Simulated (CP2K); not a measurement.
# HI (hydrogen iodide): HF/3-21G

What is the vertical singlet–triplet gap of HI (hydrogen iodide) at HF/3-21G? 

Program for the calculation: CP2K 2026.2.

**Experimental background.**

From NIST CCCBDB, for the gas: dipole moment 0.45 D.

How close the calculation comes is told below.

### Step 1. The molecule

The species is HI (2 atoms), meant as a singlet with charge 0. SMILES: `I`. The shape is that of a PBE0-D4/def2-TZVP optimisation.

Bond lengths: I1–H2 1.610 Å.

### Step 2. A single-point energy at HF/3-21G

molecule.inp reads:

```
&GLOBAL
  PROJECT_NAME molecule
  RUN_TYPE ENERGY
  PRINT_LEVEL MEDIUM
&END GLOBAL

&FORCE_EVAL
  METHOD QS
  &DFT
    BASIS_SET_FILE_NAME ./3_21g.basis
    POTENTIAL_FILE_NAME POTENTIAL
    CHARGE 0
    MULTIPLICITY 1
    &QS
      METHOD GAPW
      EPS_DEFAULT 1.0E-10
    &END QS
    &MGRID
      CUTOFF 280
      REL_CUTOFF 50
      NGRIDS 4
    &END MGRID
    &POISSON
      PERIODIC NONE
      POISSON_SOLVER WAVELET
    &END POISSON
    &SCF
      SCF_GUESS ATOMIC
      EPS_SCF 1.0E-05
      MAX_SCF 40
      &OT ON
        MINIMIZER DIIS
        PRECONDITIONER FULL_ALL
      &END OT
      &OUTER_SCF
        EPS_SCF 1.0E-05
        MAX_SCF 5
      &END OUTER_SCF
    &END SCF
    &XC
      &XC_FUNCTIONAL NONE
      &END XC_FUNCTIONAL
      &HF
        FRACTION 1
        &SCREENING
          EPS_SCHWARZ 1.0E-10
          SCREEN_ON_INITIAL_P F
        &END SCREENING
        &INTERACTION_POTENTIAL
          POTENTIAL_TYPE COULOMB
        &END INTERACTION_POTENTIAL
        &MEMORY
          MAX_MEMORY 1050
        &END MEMORY
      &END HF
    &END XC
    &PRINT
      &MOMENTS
        PERIODIC F
        REFERENCE COM
        MAX_MOMENT 1
      &END MOMENTS
      &MO_CUBES
        NLUMO 2
        NHOMO -1
        WRITE_CUBE F
      &END MO_CUBES
      &LOWDIN ON
      &END LOWDIN
      &HIRSHFELD OFF
      &END HIRSHFELD
    &END PRINT
  &END DFT
  &SUBSYS
    &CELL
      ABC [angstrom] 11.4 11.4 11.4
      PERIODIC NONE
    &END CELL
    &COORD
      UNIT bohr
      I     -1.2923837     0.4644947    -0.6542232
      H      1.2923837    -0.4644947     0.6542232
    &END COORD
    &TOPOLOGY
      &CENTER_COORDINATES
      &END CENTER_COORDINATES
    &END TOPOLOGY
    &KIND I
      BASIS_SET 3-21G
      POTENTIAL ALL
      LEBEDEV_GRID 194
      RADIAL_GRID 100
    &END KIND
    &KIND H
      BASIS_SET 3-21G
      POTENTIAL ALL
      LEBEDEV_GRID 194
      RADIAL_GRID 100
    &END KIND
  &END SUBSYS
&END FORCE_EVAL
```

Run with:

```bash
OMP_NUM_THREADS=1 cp2k.psmp molecule.inp > molecule.out
```

The log of the run:

```text
CP2K| version string:                                       CP2K version 2026.2
 CP2K| Input file name                                              molecule.inp

 GLOBAL| Basis set file name                                       ./3_21g.basis
 GLOBAL| Potential file name                                           POTENTIAL
 GLOBAL| Coordinate file name                                      __STD_INPUT__
 GLOBAL| Method name                                                        CP2K
 GLOBAL| Project name                                                   molecule
 GLOBAL| Run type                                                         ENERGY
 GLOBAL| FFT library                                                       FFTW3
 GLOBAL| Diagonalization library                                       ScaLAPACK
 GLOBAL| Global print level                                               MEDIUM
 GLOBAL| Total number of message passing processes                             1
 GLOBAL| Number of threads for this process                                    1
 GLOBAL| CPU model name                                                  UNKNOWN

 CELL| Volume [angstrom^3]:                                          1481.544000
 CELL| Vector a [angstrom]:      11.400     0.000     0.000   |a| =    11.400000
 CELL| Vector b [angstrom]:       0.000    11.400     0.000   |b| =    11.400000
 CELL| Vector c [angstrom]:       0.000     0.000    11.400   |c| =    11.400000
 CELL| Angle (b,c), alpha [degree]:                                    90.000000
 CELL| Angle (a,c), beta  [degree]:                                    90.000000
 CELL| Angle (a,b), gamma [degree]:                                    90.000000
 CELL| Numerically orthorhombic:                                             YES
 CELL| Periodicity                                                          NONE

 GENERATE|  Preliminary Number of Bonds generated:                             0
 GENERATE|  Achieved consistency in connectivity generation.

 DFT| Spin restricted Kohn-Sham (RKS) calculation                            RKS
 DFT| Multiplicity                                                             1
 DFT| Number of spin states                                                    1
 DFT| Charge                                                                   0
 DFT| Self-interaction correction (SIC)                                       NO
 DFT| Cutoffs: density                                              1.000000E-10
 DFT|          gradient                                             1.000000E-10
 DFT|          tau                                                  1.000000E-10
 DFT|          cutoff_smoothing_range                               0.000000E+00
 DFT| XC density smoothing                                                  NONE
 DFT| XC derivatives                                                          PW

 FUNCTIONAL| NO EXCHANGE-CORRELATION FUNCTIONAL USED.

 QS| Method:                                                                GAPW
 QS| Density plane wave grid type                        NON-SPHERICAL FULLSPACE
 QS| Number of grid levels:                                                    4
 QS| Density cutoff [a.u.]:                                                140.0
 QS| Multi grid cutoff [a.u.]: 1) grid level                               140.0
 QS|                           2) grid level                                46.7
 QS|                           3) grid level                                15.6
 QS|                           4) grid level                                 5.2
 QS| Grid level progression factor:                                          3.0
 QS| Relative density cutoff [a.u.]:                                        25.0
 QS| Interaction thresholds: eps_pgf_orb:                                1.0E-05
 QS|                         eps_filter_matrix:                          0.0E+00
 QS|                         eps_core_charge:                            1.0E-12
 QS|                         eps_rho_gspace:                             1.0E-10
 QS|                         eps_rho_rspace:                             1.0E-10
 QS|                         eps_gvg_rspace:                             1.0E-05
 QS|                         eps_ppl:                                    1.0E-02
 QS|                         eps_ppnl:                                   1.0E-07
 QS| GAPW|      One center basis from orbital basis primitives
 QS| GAPW|                   eps_fit:                                    1.0E-04
 QS| GAPW|                   eps_iso:                                    1.0E-12
 QS| GAPW|                   eps_svd:                                    1.0E-08
 QS| GAPW|                   eps_cpc:                                    1.0E-10
 QS| GAPW|   atom-r-grid: quadrature:                                     GC_LOG
 QS| GAPW|      atom-s-grid:  max l :                                          4
 QS| GAPW|      max_l_rho0 :                                                   2
 QS| GAPW|      At least one kind is NOT PAW, i.e. it has only soft AO
 QS| GAPW|      The NOT PAW atoms are treated fully GPW

 ATOMIC KIND INFORMATION

  1. Atomic kind: I                                     Number of atoms:       1

     Orbital Basis Set                                                     3-21G

       Number of orbital shell sets:                                           8
       Number of orbital shells:                                              13
[... 144 lines left out ...]
  Step     Update method      Time    Convergence         Total energy    Change
[... 19 lines left out ...]
  Core Hamiltonian energy:                                  -6003.78162999844062
  Hartree energy:                                             357.79871098214733
  Exchange-correlation energy:                                  0.00000000000000
  Hartree-Fock Exchange energy:                              -174.12304058477304
[... 4 lines left out ...]
  Total energy:                                             -6887.87124814181516

  outer SCF iter =    1 RMS gradient =   0.11E-03 energy =      -6887.8712481418

  ----------------------------------- OT ---------------------------------------
  Minimizer      : DIIS                : direct inversion
                                         in the iterative subspace
                                         using   7 DIIS vectors
                                         safer DIIS on
  Preconditioner : FULL_ALL            : diagonalization, state selective
  Precond_solver : DEFAULT
  stepsize       :    0.15000000                  energy_gap     :    0.08000000
  eps_taylor     :   0.10000E-15                  max_taylor     :             4
  ----------------------------------- OT ---------------------------------------

  Step     Update method      Time    Convergence         Total energy    Change
  ------------------------------------------------------------------------------
     1 OT DIIS     0.15E+00    1.3     0.00061481     -6887.8712646737 -1.65E-05
     2 OT DIIS     0.15E+00    0.6     0.00038226     -6887.8713053727 -4.07E-05
     3 OT DIIS     0.15E+00    0.6     0.00009980     -6887.8713324671 -2.71E-05
     4 OT DIIS     0.15E+00    0.6     0.00002071     -6887.8713345860 -2.12E-06
     5 OT DIIS     0.15E+00    0.7     0.00000406     -6887.8713349002 -3.14E-07

  *** SCF run converged in     5 steps ***

  Electronic density on regular grids:        -28.6517733601       25.3482266399
  Core density on regular grids:                0.9999999999      -53.0000000001
  Hard and soft densities (Lebedev):          -53.4169165878      -28.0686899624
  Total Rho_soft + Rho1_hard - Rho1_soft      -53.9999999855
  Total charge density (r-space):             -52.9999999856
  Total Rho_soft + Rho0_soft (g-space):        -0.0000000760

  Overlap energy of the core charge distribution:               0.00000028022931
  Self energy of the core charge distribution:              -1586.21901414451713
  Core Hamiltonian energy:                                  -6003.78537393092392
  Hartree energy:                                             357.80281050943563
  Exchange-correlation energy:                                  0.00000000000000
  Hartree-Fock Exchange energy:                              -174.12150975420030

  GAPW| Exc from hard and soft atomic rho1:                     0.00000000000000
  GAPW| local Eh = 1 center integrals:                        518.45175213974187

  Total energy:                                             -6887.87133490023461

  outer SCF iter =    2 RMS gradient =   0.41E-05 energy =      -6887.8713349002
  outer SCF loop converged in   2 iterations or   45 steps

 !-----------------------------------------------------------------------------!
                     Mulliken Population Analysis

 #  Atom  Element  Kind  Atomic population                           Net charge
       1     I        1         52.957210                              0.042790
       2     H        2          1.042790                             -0.042790
 # Total charge                             54.000000                  0.000000

 !-----------------------------------------------------------------------------!

 LOWDIN POPULATION ANALYSIS

 #  Atom  Element  Kind  Atomic population                           Net charge
       1     I        1         52.986402                              0.013598
       2     H        2          1.013598                             -0.013598
 # Total charge                             54.000000                  0.000000

 ELECTRIC/MAGNETIC MOMENTS
  Reference Point [Bohr]              9.49942303     11.22861329     10.12752621
  Charges
    Electronic=    -54.00000000    Core=    54.00000000    Total=     0.00000000
  Dipoles are based on the traditional operator.
  Dipole moment [Debye]
    X=  0.7591018E+00 Y= -0.2728461E+00 Z=  0.3842599E+00  Total=      0.8934967

  Eigenvalues of the occupied subspace spin            1
 ---------------------------------------------
   -1170.01125094   -180.05435165   -168.29661667   -168.29569998
    -168.29569708    -37.82664901    -32.71845215    -32.71431702
     -32.71431322    -24.16895259    -24.16749775    -24.16749620
     -24.16355907    -24.16355907     -7.25805208     -5.39268623
      -5.37927005     -5.37926687     -2.43651134     -2.43013141
      -2.43012928     -2.41612686     -2.41612653     -0.87885754
      -0.52182858     -0.38133422     -0.38133385
 Fermi Energy [eV] :  -10.376622

  Using OT eigensolver for additional unoccupied orbitals spin            1
  Lowest Eigenvalues of the unoccupied subspace spin            1
 -----------------------------------------------------
 OT| Eigensolver reached convergence in 37 iterations
       0.11619166      0.51632451

 HOMO - LUMO gap [eV] :   13.538358

 ENERGY| Total FORCE_EVAL ( QS ) energy [hartree]          -6887.871334900234615

 MEMORY| Estimated peak process memory [MiB]                                 679

 -------------------------------------------------------------------------------
 ----                             MULTIGRID INFO                            ----
 -------------------------------------------------------------------------------
 count for grid        1:           4981          cutoff [a.u.]          140.00
 count for grid        2:            319          cutoff [a.u.]           46.67
 count for grid        3:             98          cutoff [a.u.]           15.56
 count for grid        4:             12          cutoff [a.u.]            5.19
 total gridlevel count  :           5410

 -------------------------------------------------------------------------------
 -                                                                             -
 -                                T I M I N G                                  -
 -                                                                             -
 -------------------------------------------------------------------------------
 SUBROUTINE                       CALLS  ASD         SELF TIME        TOTAL TIME
                                MAXIMUM       AVERAGE  MAXIMUM  AVERAGE  MAXIMUM
 CP2K                                 1  1.0    0.016    0.016   31.284   31.284
 qs_energies                          1  2.0    0.000    0.000   30.841   30.841
 scf_env_do_scf                       1  3.0    0.000    0.000   30.418   30.418
 scf_env_do_scf_inner_loop           45  4.0    0.004    0.004   27.692   27.692
 qs_ks_update_qs_env                 47  5.0    0.000    0.000   24.646   24.646
 rebuild_ks_matrix                   45  6.0    0.000    0.000   24.644   24.644
 qs_ks_build_kohn_sham_matrix        45  7.0    0.007    0.007   24.644   24.644
 fft_wrap_pw1pw2                    591  9.2    0.009    0.009   16.705   16.705
 fft_wrap_pw1pw2_140                318 10.0    0.116    0.116   15.740   15.740
 pw_poisson_solve                    45  8.0    0.557    0.557   14.033   14.033
 fft3d_s                            592 11.2    9.959    9.959    9.969    9.969
 ps_wavelet_solve                    45  9.0    7.301    7.301    7.362    7.362
 qs_rho_update_rho_low               46  5.0    0.001    0.001    5.576    5.576
 calculate_rho_elec                  46  6.0    0.248    0.248    5.564    5.564
 density_rs2pw                       46  7.0    0.002    0.002    5.173    5.173
 -------------------------------------------------------------------------------

 -------------------------------------------------------------------------------
```

Run time: 32 s. Hardware: 1 thread of Arm Neoverse V1, shared host; peak memory 0.71 GiB.

(Continued in part 2 of 2.)
